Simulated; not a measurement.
# In3Cu under changes of volume

One of the cells (22.521 Å³/atom); the others are scaled copies at fixed shape and fractional positions:

```xyz
4
Lattice="4.4828 0.0000 0.0000 0.0000 4.4828 0.0000 0.0000 0.0000 4.4828" Properties=species:S:1:pos:R:3 pbc="T T T"
In    2.2414    2.2414    0.0000
In    2.2414    0.0000    2.2414
In    0.0000    2.2414    2.2414
Cu    0.0000    0.0000    0.0000
```

The cell comes from a database or a generator and needn't be the stable form of this composition.

| Quantity | Value |
| --- | --- |
| Program | unnamed code |
| Functional | PBE |
| Potentials or basis | built-in PAW |
| Cutoff | 420 eV (not typed: the program's choice for these potentials) |
| k mesh | 6 × 6 × 6 |
| Occupations | fermi-dirac, width 0.05 eV |
| Spin | no spin polarisation |

```csv
volume (Å³/atom),energy over the lowest point (meV/atom),pressure (GPa)
21.169,19.92,4.2
21.620,?,?
22.070,3.55,1.7
22.521,0.35,0.6
22.971,0.00,-0.3
23.421,2.18,-1.1
23.872,6.56,-1.9
```

Task: What does the run at 21.620 Å³/atom give?

Result: Energy over the lowest point 9.96 meV/atom; pressure 2.9 GPa.

Worked out: A Birch-Murnaghan fit of order 3 (a polynomial in V^(-2/3)) to the other rows has its minimum at 22.80 Å³/atom with B0 = V·E''(V) = 47 GPa and B' = 5.1. It gives 9.92 meV/atom at 21.620 Å³/atom, against the run's 9.96, and -dE/dV = 2.9 GPa, against 2.9.

Energies are extrapolated to zero smearing.

Cost: 7 timed runs behind this (PBE single point; inputs of 4 atoms) took 0.97 to 1.4 s of wall time each (median 1.1 s), on 2 threads of Intel Xeon 6975P-C (Granite Rapids). Launch command: `dft run input.yaml --threads 2 --pin off --max-ram 5120MiB --backend cpu --events-out ev --progress --plain --runs-dir out`. The hosts were shared, and the program was a development build.
